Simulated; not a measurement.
# Te2Au (001): surface energy and levels, part 3 of 4

Aim: for Te2Au, find the bulk's equilibrium cell, then cut the (001) surface, relax it and get its surface energy and levels.

DFT PBEsol, scalar-relativistic, plane waves, PAW.

## Step 4: A further run, with the input changed

The input, input.yaml:

```yaml
crystal:
  lattice:
    - [3.5975077898, -2.0782261277, 0.0016413639]
    - [3.5975077898, 2.0782261277, 0.0016413639]
    - [-0.0012282943, 0.0, 5.0835118797]
  atoms:
    - { symbol: Te, position: [0.6663189141, 0.6663189141, 0.7109053901] }
    - { symbol: Te, position: [0.3336810859, 0.3336810859, 0.2890946099] }
    - { symbol: Au, position: [0.0, 0.0, 0.0] }
basis:
  ecutwfc: 420
kpoints:
  mp_grid: { grid: [12, 11, 9] }
hamiltonian:
  xc: pbesol
scf:
  occupations: { method: gaussian, width: 0.1 }
  max_iter: 75
output:
  forces: true
  eigenvalues: true
  stress: true
```

On the command line:

```bash
dft run input.yaml --threads 1 --pin off --max-ram 2560MiB --backend cpu --events-out ev --progress --plain --runs-dir out
```

Log (excerpt; [...] marks lines left out):

```text
Warning: crystal.symmetry: narrowed to the stabiliser of the k-point mesh — unitary ops 4 → 2; excluded 2 operations that carry a point of the 12×11×9 mesh (shift [0, 0, 0]) off the mesh (the run samples exactly the mesh kpoints.mp_grid names, as under crystal.symmetry.detect: false, and [...]
Warning: RAYON_NUM_THREADS=1 ignored (pool sized by the plan → 1); use --threads N
[...]
Pseudopotentials: kind: paw
Pseudopotential: Te, paw, valence charge 16, recommended cutoff 420 eV (normal), Te.paw
Pseudopotential: Au, paw, valence charge 19, recommended cutoff 420 eV (normal), Au.paw
[...]
SCF converged after 7 iterations
Free energy (F): -26810.422772 eV
[...]
E sigma→0 (E₀):  -26810.419063 eV
Entropy (-TS):   -0.007418 eV (-2.473 meV/atom)
Fermi energy:    12.915311 eV
[...]
--- Forces (eV/Å), atoms counted from 1 ---
  atom   1  Te     0.01051039    -0.00141769     0.01166690
  atom   2  Te    -0.01051039     0.00141769    -0.01166690
  atom   3  Au     0.00000000     0.00000000     0.00000000
[...]
--- Stress (GPa, compression-positive) ---
        0.028604      -0.030914      -0.040863
       -0.030914       0.027073       0.104905
       -0.040863       0.104905      -0.011606
  P = ⅓ Tr σ = 0.0147 GPa (0.147 kbar)
--- Band table (eV; the first three rows and the last of 595) ---
[...]
```

Run time: 17 s. Hardware: 1 thread of AMD EPYC 9R45 (Zen 5), shared host; peak memory 1.1 GiB.

## Step 5: Can this result be trusted?

The program finished normally, with warnings (symmetry narrowed by mesh). Its log warns: «crystal.symmetry: narrowed to the stabiliser of the k-point mesh — unitary ops 4 → 2; excluded 2 operations that carry a point of the 12×11×9 mesh (shift [0, 0 ...»

The suspect setting: kpoints.mp_grid.grid is [12, 11, 9]. The risk: uneven k-mesh. No harm here: the energy lies within 1 meV an atom of the sound run's.

The way back: set kpoints.mp_grid.grid to [12, 12, 8].

```csv
run,ending,energy change,pressure (GPa),gap (eV),force (eV/Å),cycles,time
step 3,converged,0,0.0,0.00,0.00,-,88 s
altered,converged,-0.1 meV/atom,0.0,0.00,0.02,7,17 s
```

Changing the k-point mesh hardly moves the energy: -0.1 meV/atom.

## Step 6: Bulk reference on the slab's mesh

The input, input.yaml:

```yaml
crystal:
  lattice:
    - [4.1546466552, 0.0, 0.0]
    - [2.075517335, 3.5990716333, 0.0]
    - [-0.0009447482, -0.0005457668, 5.083511911]
  atoms:
    - { symbol: Te, position: [0.3336810859, 0.3336810859, 0.7109053901] }
    - { symbol: Te, position: [0.6663189141, 0.6663189141, 0.2890946099] }
    - { symbol: Au, position: [0.0, 0.0, 0.0] }
basis:
  ecutwfc: 420
kpoints:
  mp_grid: { grid: [9, 9, 7] }
hamiltonian:
  xc: pbesol
scf:
  occupations: { method: gaussian, width: 0.1 }
output:
  forces: true
  stress: true
  eigenvalues: true
```

On the command line:

```bash
dft run input.yaml --threads 1 --pin off --max-ram 2560MiB --backend cpu --events-out ev --progress --plain --runs-dir out
```

Log (excerpt; [...] marks lines left out):

```text
Warning: RAYON_NUM_THREADS=1 ignored (pool sized by the plan → 1); use --threads N
[...]
[... 4 set-up lines as earlier in the session ...]
[...]
Crystal: 3 atoms, lattice volume = 76.013 Å³
[...]
Fermi energy:    12.898188 eV
[...]
--- Forces (eV/Å), atoms counted from 1 ---
  atom   1  Te    -0.00056134    -0.00032428     0.01231275
  atom   2  Te     0.00056134     0.00032428    -0.01231275
  atom   3  Au     0.00000000     0.00000000    -0.00000000
[...]
--- Stress (GPa, compression-positive) ---
        0.015207       0.013495       0.006349
        0.013495      -0.000358       0.003668
        0.006349       0.003668       0.017300
  P = ⅓ Tr σ = 0.0107 GPa (0.107 kbar)
--- Band table (eV; the first three rows and the last of 160) ---
[...]
```

It took 5 s on 1 thread of AMD EPYC 9R45 (Zen 5), shared host; peak memory 0.59 GiB.

## Step 7: A run with other settings

Changes to input.yaml since step 6:

```diff
@@ -2,5 +2,5 @@
   lattice:
-    - [4.1546466552, 0.0, 0.0]
-    - [2.075517335, 3.5990716333, 0.0]
-    - [-0.0009447482, -0.0005457668, 5.083511911]
+    - [7.85114422, 0.0, 0.0]
+    - [3.92215928, 6.8012596, 0.0]
+    - [-0.00178532, -0.00103135, 9.60644514]
   atoms:
@@ -17,5 +17,6 @@
   occupations: { method: gaussian, width: 0.1 }
+  max_iter: 100
 output:
   forces: true
+  eigenvalues: true
   stress: true
-  eigenvalues: true
```

On the command line:

```bash
dft run input.yaml --threads 1 --pin off --max-ram 2560MiB --backend cpu --events-out ev --progress --plain --runs-dir out
```

Log (excerpt; [...] marks lines left out):

```text
Warning: RAYON_NUM_THREADS=1 ignored (pool sized by the plan → 1); use --threads N
[...]
[... 4 set-up lines as earlier in the session ...]
[...]
Crystal: 3 atoms, lattice volume = 512.962 Å³
[...]
Fermi energy:    -3.354740 eV
[...]
--- Forces (eV/Å), atoms counted from 1 ---
  atom   1  Te     0.00156250     0.00090263     0.07806273
  atom   2  Te    -0.00156250    -0.00090263    -0.07806273
  atom   3  Au     0.00000000     0.00000000     0.00000000
[...]
--- Stress (GPa, compression-positive) ---
       -0.430439       0.001209      -0.000645
        0.001209      -0.431833      -0.000373
       -0.000645      -0.000373      -0.380576
  P = ⅓ Tr σ = -0.4143 GPa (-4.143 kbar)
--- Band table (eV; the first three rows and the last of 160) ---
[...]
```

It took 37 s on 1 thread of AMD EPYC 9R45 (Zen 5), shared host; peak memory 1.8 GiB.

## Step 8: A look at that input

The run converged and reported no error. That alone doesn't make the input a sound one.

A unit slip: numbers in bohr are taken as ångström. The shortest distance in the input is 5.31 Å, between atoms 1 (Te) and 3 (Au).

The cure: convert the lengths to the unit that the input reads.

```csv
run,ending,energy change,pressure (GPa),gap (eV),force (eV/Å),cycles,time
step 6,converged,0,0.0,0.00,0.01,7,5 s
altered,converged,+3.49 eV/atom,-0.4,0.00,0.08,11,37 s
```

Changing the structure moves the energy by +3.49 eV/atom, and the pressure goes from 0.0 to -0.4 GPa and the largest force goes from 0.01 to 0.08 eV/Å. Cost: 11 SCF cycles against 7, 37 s against 5 s.

Bulk reference and slab share their plane, in-plane mesh and smearing. Its energy with the smearing taken to zero: -8936.8084 eV/atom.

## Step 9: The (001) slab

Miller indices refer to the conventional cell of the relaxed bulk, C2/m (No. 12): a = 7.195 Å, b = 4.156 Å, c = 5.084 Å, α = 90.00°, β = 90.01°, γ = 90.00°.

Cut from the relaxed bulk: a (001) slab, 12.3 Å thick as cut, with 15 Å of vacuum; its outer planes are Te (top) and Te (bottom).

The slab as cut. Its planes from the bottom up:

```csv
plane,atoms per cell,height over the lowest (Å)
1,Te,0.00
2,Te,2.14
3,Au,3.61
4,Te,5.08
5,Te,7.23
6,Au,8.70
7,Te,10.17
8,Te,12.31
```

## Step 10: The slab as cut, atoms at the bulk's places

The cell repeats along c, and a dipole correction in the vacuum removes the field between the copies.

The input, input.yaml:

```yaml
crystal:
  lattice:
    - [4.1546466552, 0.0, 0.0]
    - [2.075517335, 3.5990716333, 0.0]
    - [0.0, 0.0, 27.3113039478]
  atoms:
    - { symbol: Te, position: [0.6662750755, 0.6662750755, 0.274611568] }
    - { symbol: Te, position: [0.3335732835, 0.3335732835, 0.3531241183] }
    - { symbol: Au, position: [0.999848359, 0.999848359, 0.4069339216] }
    - { symbol: Te, position: [0.6661234345, 0.6661234345, 0.4607437248] }
    - { symbol: Te, position: [0.3334216425, 0.3334216425, 0.5392562752] }
    - { symbol: Au, position: [0.999696718, 0.999696718, 0.5930660784] }
    - { symbol: Te, position: [0.6659717935, 0.6659717935, 0.6468758817] }
    - { symbol: Te, position: [0.3332700016, 0.3332700016, 0.725388432] }
basis:
  ecutwfc: 420
kpoints:
  mp_grid: { grid: [9, 9, 1] }
hamiltonian:
  xc: pbesol
scf:
  occupations: { method: gaussian, width: 0.1 }
output:
  forces: true
  stress: true
  eigenvalues: true
  write_density: true
  write_potential: true
  elf: true
  volumetric_format: npy
efield:
  axis: 3
  dipole_correction: true
  ramp_width: 0.04
```

On the command line:

```bash
dft run input.yaml --threads 1 --pin off --max-ram 2560MiB --backend cpu --events-out ev --progress --plain --runs-dir out
```

Log:

```text
Warning: RAYON_NUM_THREADS=1 ignored (pool sized by the plan → 1); use --threads N
[... 7 set-up lines as earlier in the session ...]
Crystal: 8 atoms, lattice volume = 408.382 Å³
Basis set: ecut = 420 eV, 7881 PW (Γ), exchange–correlation on 60×60×384 points (8 copies of the dense FFT grid, shifted against one another)
Bands: 81, of which v1, the nominal top of the filled ones, is band 67 counted from 1 (66 counted from 0)
Symmetry: 2 space group operations
k-points: 25 of 81 (time reversal used)
[... 10 set-up lines as earlier in the session ...]
SCF iter   1: F=—  HF=-67422.543667 eV  |F-HF|=—  |Δ(HF+E_count)|=         —  Δρ=2.98e-3  dr2=2.80e-1  ethr=1.77e-3  p=0.000 e·Å  D=2.71e-13 V/Å  ΔV_dip=-0.00 eV  dr2_dipole=1.08e-7  V_vac-E_F(+/−)=5.00/5.00 eV  ⟨swp⟩=10.4  Hψ=9496  notcnv=0  defer=43
efield: sawtooth ramp at fractional position 0.9800 (placed from the atoms, in the widest stretch of the axis that holds none; the zero of the levels goes with the place), width 0.0400; the density the first Hamiltonian is built on has a dipole p = 0.000 e·Å; the dipole correction subtracts the counter field D = 2.71e-13 V/Å, which shifts the + side's vacuum level by -0.00 eV against the − side's; the planar-averaged density in the ramp window peaks in size at 1.3e-5 e/Å³
preconditioner: auto → LDOS  [metal: Δε(μ)=0.024 eV  Ē_g=8.864 eV  σ=0.100 eV  W_gap=0.13  n_scr=96 (ndim 8)  ℏωp=14.0 eV  f_vac=0.436  D(μ)=4.31/eV (n_scr^D=12)  β→1.0]
SCF iter   2: F=—  HF=-67422.546651 eV  |F-HF|=—  |Δ(HF+E_count)|=   2.98e-3  Δρ=3.44e-3  dr2=1.67e-1  ethr=2.09e-4  p=-0.000 e·Å  D=-9.04e-6 V/Å  ΔV_dip=0.00 eV  dr2_dipole=3.23e-10  V_vac-E_F(+/−)=5.21/5.21 eV  ⟨swp⟩=2.0  Hψ=3104  notcnv=0  defer=185
SCF iter   3: F=—  HF=-67422.530916 eV  |F-HF|=—  |Δ(HF+E_count)|=   1.57e-2  Δρ=6.07e-4  dr2=1.98e-3  ethr=1.25e-4  p=-0.000 e·Å  D=-2.80e-6 V/Å  ΔV_dip=0.00 eV  dr2_dipole=1.46e-8  V_vac-E_F(+/−)=5.15/5.15 eV  ⟨swp⟩=2.0  Hψ=2126  notcnv=0  defer=185
SCF iter   4: F=—  HF=-67422.530720 eV  |F-HF|=—  |Δ(HF+E_count)|=   1.97e-4  Δρ=1.46e-4  dr2=1.35e-4  ethr=1.48e-6  p=-0.000 e·Å  D=-1.53e-6 V/Å  ΔV_dip=0.00 eV  dr2_dipole=2.67e-9  V_vac-E_F(+/−)=5.16/5.16 eV  ⟨swp⟩=3.0  Hψ=2640  notcnv=0  defer=185
SCF iter   5: F=—  HF=-67422.530731 eV  |F-HF|=—  |Δ(HF+E_count)|=   1.15e-5  Δρ=4.43e-5  dr2=1.44e-5  ethr=1.01e-7  p=-0.000 e·Å  D=-4.47e-7 V/Å  ΔV_dip=0.00 eV  dr2_dipole=2.85e-11  V_vac-E_F(+/−)=5.16/5.16 eV  ⟨swp⟩=2.0  Hψ=2556  notcnv=0  defer=185
SCF iter   6: F=—  HF=-67422.530555 eV  |F-HF|=—  |Δ(HF+E_count)|=   1.76e-4  Δρ=1.27e-5  dr2=9.96e-7  ethr=1.07e-8  p=-0.000 e·Å  D=-2.65e-7 V/Å  ΔV_dip=0.00 eV  dr2_dipole=1.12e-10  V_vac-E_F(+/−)=5.16/5.16 eV  ⟨swp⟩=2.0  Hψ=3297  notcnv=0  defer=185
SCF iter   7: F=-67422.530555 eV  HF=-67422.530555 eV  |F-HF|=7.75e-8  |Δ(HF+E_count)|=   3.19e-7  Δρ=3.86e-6  dr2=6.79e-8  ethr=7.46e-11  p=-0.000 e·Å  D=-7.56e-8 V/Å  ΔV_dip=0.00 eV  dr2_dipole=1.04e-13  V_vac-E_F(+/−)=5.16/5.16 eV  ⟨swp⟩=21.0  Hψ=17681  notcnv=0
SCF 1 converged in 7 iterations: F = -67422.530555 eV  dr2 = 6.79e-8
WARN: The output density's exchange-correlation potential varies sharply where the density is thin. Do not read a vacuum level from v_tot or v_xc, or from such a field of the output density. On a cell that repeats whose density bears no net charge and no dipole along the vacuum's axis use v_es (v_loc + v_h of the components); under efield.dipole_correction with no amplitude use v_es + v_field, which holds any external_charges[].barrier, or the levels of the report's work_function block, which leave it out; under a non-zero efield.amplitude the vacuum is tilted and has no level; on a cell that repeats and bears such a dipole with no correction it is tilted too, and efield.dipole_correction with no amplitude gives each side of its ramp a level where efield: is served; in a cell that repeats whose density bears a net charge (total_charge, or a fill off its count) it is curved and has none; of a slab under crystal.periodic whose density bears no net charge use v_es, which has a level on each side, short of where the two are joined; of another it falls or rises all the way out and has none; of a slab beside external_charges read slab_vacuum_level instead, which it has where they leave it neutral. The grid or the basis barely resolves most such structure, and the values can differ between equally converged runs; as a rule a tighter scf.convergence.dr2_threshold does not remove it. Where the density itself ripples (under the LDA too) a higher basis.ecutwfc lessens it. The files hold the spikes' plane waves up to the density's cutoff. Files: v_tot_of_output_density and the like, and their columns of v_z.tsv (output.write_potential); v_xc_of_output_density and the like, and their columns of v_comp_z.tsv (output.write_potential_components). Measured: with its Gaussian average of σ = 0.25 Å subtracted twice, the exchange-correlation potential is over 0.1 eV at 14 of the grid points where the equally averaged density (valence and model cores) is under 1e-3 e/Å³, and 0.204 eV at the most among them, at an averaged density of 8.4e-9 e/Å³. The input density's (outcome.potential() and, of a run that writes arrays, v_tot and v_xc) is over 0.1 eV, so measured, at 202 points of its own thin density, 0.149 eV at the most. See output.write_potential in the manual, Limitations
SCF converged after 7 iterations
Free energy (F): -67422.530555 eV
Harris-Foulkes:  -67422.530555 eV  (|F-HF|=7.75e-8)
Internal energy: -67422.508075 eV  (E = F + TS)
E sigma→0 (E₀):  -67422.519315 eV
Entropy (-TS):   -0.022480 eV (-2.810 meV/atom)
Fermi energy:    3.741958 eV
Dipole field:    D = -0.000000 V/Å  (p = -0.000001 e·Å, saw-weighted, corrected)
Work function:   Φ+ = 5.1603 eV   Φ− = 5.1603 eV
Levels:          The Fermi level and band energies are counted from a zero that moves with the ramp; work functions are not
--- Per-component energies (eV) ---
  E_band       = -3135.975902
  E_kinetic    = 2289.538290
  E_local      = -138462.649202  (includes V_loc(G=0)·N_el)
  E_nonlocal   = -1696.778213
  E_hartree    = 69455.648208
  E_xc         = -1191.953763
  E_vxc        = -1172.194281  (∫ρ·V_xc dr)
  E_paw        = -46637.033091  (= ΣΔE_a)
  E_vpaw       = -3005.233855  (= ΣTr[D̂ρ^β])
  E_aug_tail   = 0.001468  (compensation charges beyond the density's cutoff)
  E_efield     = 0.000000  (sawtooth field / dipole correction)
  E_vefield    = 0.000000  (∫n·V_field dr)
  E_ewald      = 48817.850378
  E_core_change = 2.867849  (= ΣΔE_core)
  E_smearing   = -0.022480  (= −TS)
  E_closure    = 0.000000  (closes the sum)
  Σ components = -67422.530555   (vs F -67422.530555, Δ=0.00e0)
--- Forces (eV/Å), atoms counted from 1 ---
  atom   1  Te    -0.00173031    -0.00099958     0.79407787
  atom   2  Te     0.00187559     0.00108350    -1.00601661
  atom   3  Au    -0.00041010    -0.00023691     0.40431273
  atom   4  Te     0.00134162     0.00077503    -0.49210203
  atom   5  Te    -0.00134174    -0.00077510     0.49210539
  atom   6  Au     0.00040988     0.00023678    -0.40431470
  atom   7  Te    -0.00187564    -0.00108353     1.00601163
  atom   8  Te     0.00173022     0.00099952    -0.79407617
  max |Σ_I F_I| component: 1.89e-6 eV/Å
--- Stress (GPa, compression-positive) ---
       -1.728605       0.006992       0.002143
        0.006992      -1.736670       0.001238
        0.002143       0.001238      -1.061508
  P = ⅓ Tr σ = -1.5089 GPa (-15.089 kbar)
--- Band table (eV; the first three rows and the last of 25) ---
  k-point 0: bands = ["-102.3905", "-102.3905", "-53.7910", "-53.7909", "-53.7888", "-53.7888", "-53.7304", "-53.7304", "-33.7926", "-33.7925", "-33.7761", "-33.7761", "-33.7756", "-33.7756", "-33.7374", "-33.7374", "-33.7374", "-33.7374", "-33.4294", "-33.4285", "-33.4236", "-33.4098", "-33.4047", "-33.4042", "-33.3872", "-33.3869", "-33.3833", "-33.3829", "-32.7454", "-32.7454", "-32.7453", "-32.7453", "-32.7196", "-32.7196", "-32.7188", "-32.7188", "-32.7120", "-32.7120", "-9.7098", "-9.2402", "-8.6974", "-7.4098", "-6.3877", "-6.0612", "-2.2205", "-2.0344", "-2.0303", "-1.9853", "-1.9802", "-1.4170", "-0.8602", "-0.8580", "-0.8447", "-0.8425", "0.2198", "0.6588", "1.5863", "2.3566", "2.3583", "2.7389", "2.7392", "2.7892", "3.3723", "3.3855", "3.9353", "3.9978", "4.0084", "4.6384", "4.6477", "4.7024", "5.0973", "5.1030", "6.8437", "7.0048", "7.5334", "8.1664", "8.5959", "8.6571", "8.8502", "8.8527", "9.4382"]
  k-point 1: bands = ["-102.3905", "-102.3905", "-53.7911", "-53.7911", "-53.7888", "-53.7888", "-53.7304", "-53.7304", "-33.7924", "-33.7924", "-33.7761", "-33.7761", "-33.7757", "-33.7757", "-33.7374", "-33.7374", "-33.7372", "-33.7372", "-33.4294", "-33.4283", "-33.4226", "-33.4102", "-33.4045", "-33.4036", "-33.3874", "-33.3871", "-33.3837", "-33.3829", "-32.7454", "-32.7454", "-32.7451", "-32.7451", "-32.7197", "-32.7197", "-32.7189", "-32.7189", "-32.7118", "-32.7118", "-9.5934", "-9.1342", "-8.6242", "-7.3556", "-6.3636", "-6.1067", "-2.2697", "-2.0006", "-1.9930", "-1.9333", "-1.8900", "-1.3525", "-0.9356", "-0.8936", "-0.8918", "-0.8630", "0.1150", "0.3896", "1.6095", "1.8105", "1.8920", "2.1567", "2.4505", "2.5553", "3.1801", "3.2556", "3.7496", "3.9968", "4.0270", "4.5514", "4.6258", "4.6864", "5.1578", "5.3162", "7.0944", "7.3625", "7.6549", "8.0172", "8.5811", "8.7290", "8.9950", "9.3311", "9.5025"]
  k-point 2: bands = ["-102.3905", "-102.3905", "-53.7914", "-53.7913", "-53.7890", "-53.7890", "-53.7304", "-53.7303", "-33.7921", "-33.7921", "-33.7762", "-33.7762", "-33.7758", "-33.7758", "-33.7374", "-33.7374", "-33.7365", "-33.7365", "-33.4295", "-33.4271", "-33.4203", "-33.4114", "-33.4043", "-33.4019", "-33.3884", "-33.3879", "-33.3850", "-33.3824", "-32.7454", "-32.7454", "-32.7445", "-32.7445", "-32.7198", "-32.7198", "-32.7191", "-32.7191", "-32.7115", "-32.7115", "-9.2589", "-8.8357", "-8.4224", "-7.2425", "-6.3212", "-6.2140", "-2.3066", "-1.9295", "-1.9087", "-1.8220", "-1.6830", "-1.4711", "-1.1937", "-0.9849", "-0.9373", "-0.8811", "-0.2955", "-0.0992", "0.8960", "1.3140", "1.4635", "1.6454", "2.1148", "2.1217", "2.1308", "2.8895", "3.0838", "3.5468", "3.8352", "4.1965", "4.6952", "4.9314", "5.2893", "5.6356", "6.5637", "7.5005", "8.2585", "8.7561", "8.8422", "9.1028", "9.2330", "9.6099", "9.6977"]
  k-point 24: bands = ["-102.3905", "-102.3905", "-53.7914", "-53.7913", "-53.7899", "-53.7899", "-53.7303", "-53.7303", "-33.7914", "-33.7914", "-33.7766", "-33.7766", "-33.7757", "-33.7757", "-33.7371", "-33.7371", "-33.7352", "-33.7352", "-33.4296", "-33.4223", "-33.4155", "-33.4147", "-33.4042", "-33.3966", "-33.3938", "-33.3906", "-33.3862", "-33.3813", "-32.7452", "-32.7452", "-32.7434", "-32.7434", "-32.7206", "-32.7206", "-32.7190", "-32.7190", "-32.7108", "-32.7108", "-8.0470", "-7.9482", "-7.9392", "-7.4399", "-6.4147", "-6.4081", "-2.7168", "-2.6075", "-1.9161", "-1.7633", "-1.5483", "-1.5126", "-1.4437", "-0.8010", "-0.7791", "-0.6257", "-0.5730", "-0.5701", "-0.5161", "-0.0044", "0.4758", "0.4852", "0.9570", "1.5600", "1.6222", "2.3802", "2.5754", "2.6676", "3.5880", "3.5997", "4.1377", "4.9068", "4.9903", "5.4047", "7.1622", "7.5664", "8.3205", "8.4362", "8.6234", "9.9640", "10.2518", "10.4712", "10.4979"]
```

It took 29 s on 1 thread of AMD EPYC 9R45 (Zen 5), shared host; peak memory 0.96 GiB.

Read from this run: work function 5.16 eV.

Density in a lattice plane of the grid's cell (edges 4.15 and 27.31 Å, at 0.333 of the third edge), which holds Te.

Ten even steps from '0' (0.00 e/Å³) to '9' (16.94 e/Å³):
```
000000
000000
000000
000000
001000
001000
000000
000000
017100
000000
000000
000000
019100
000000
000000
000000
000000
000000
000000
000000
```
Columns run along the first of these edges and rows up along the second, over one cell in 6 and 20 even steps from the bottom left corner. Atoms in the plane (fractional): Te at (0.33, 0.35), Te at (0.33, 0.54), Te at (0.33, 0.73).

ELF in the same plane.

Ten even steps from ' ' (0.00) to '@' (0.71):
```
            
            
            
..++##++..  
%%##==%%%%..
**##==##**..
**......**##
--::::::--==
**++  ++**::
--######----
**..  ..**##
--==++==----
**==..==**..
**==++==**%%
%%::  ::%%@@
..      ..::
            
            
            
            
```
Columns run along the first of these edges and rows up along the second, over one cell in 6 and 20 even steps from the bottom left corner. Atoms in the plane (fractional): Te at (0.33, 0.35), Te at (0.33, 0.54), Te at (0.33, 0.73).

Both are smooth fields of the valence electrons: close to the nuclei they are not physical.

The highest ELF values outside the cores: 0.77 beside Te, off the lines to its neighbours, 1.4 Å from Te; 0.61 on the Te–Te line, 1.3 Å from Te; 0.55 on the Te–Au line, 1.2 Å from Te.

(Continued in part 4 of 4.)
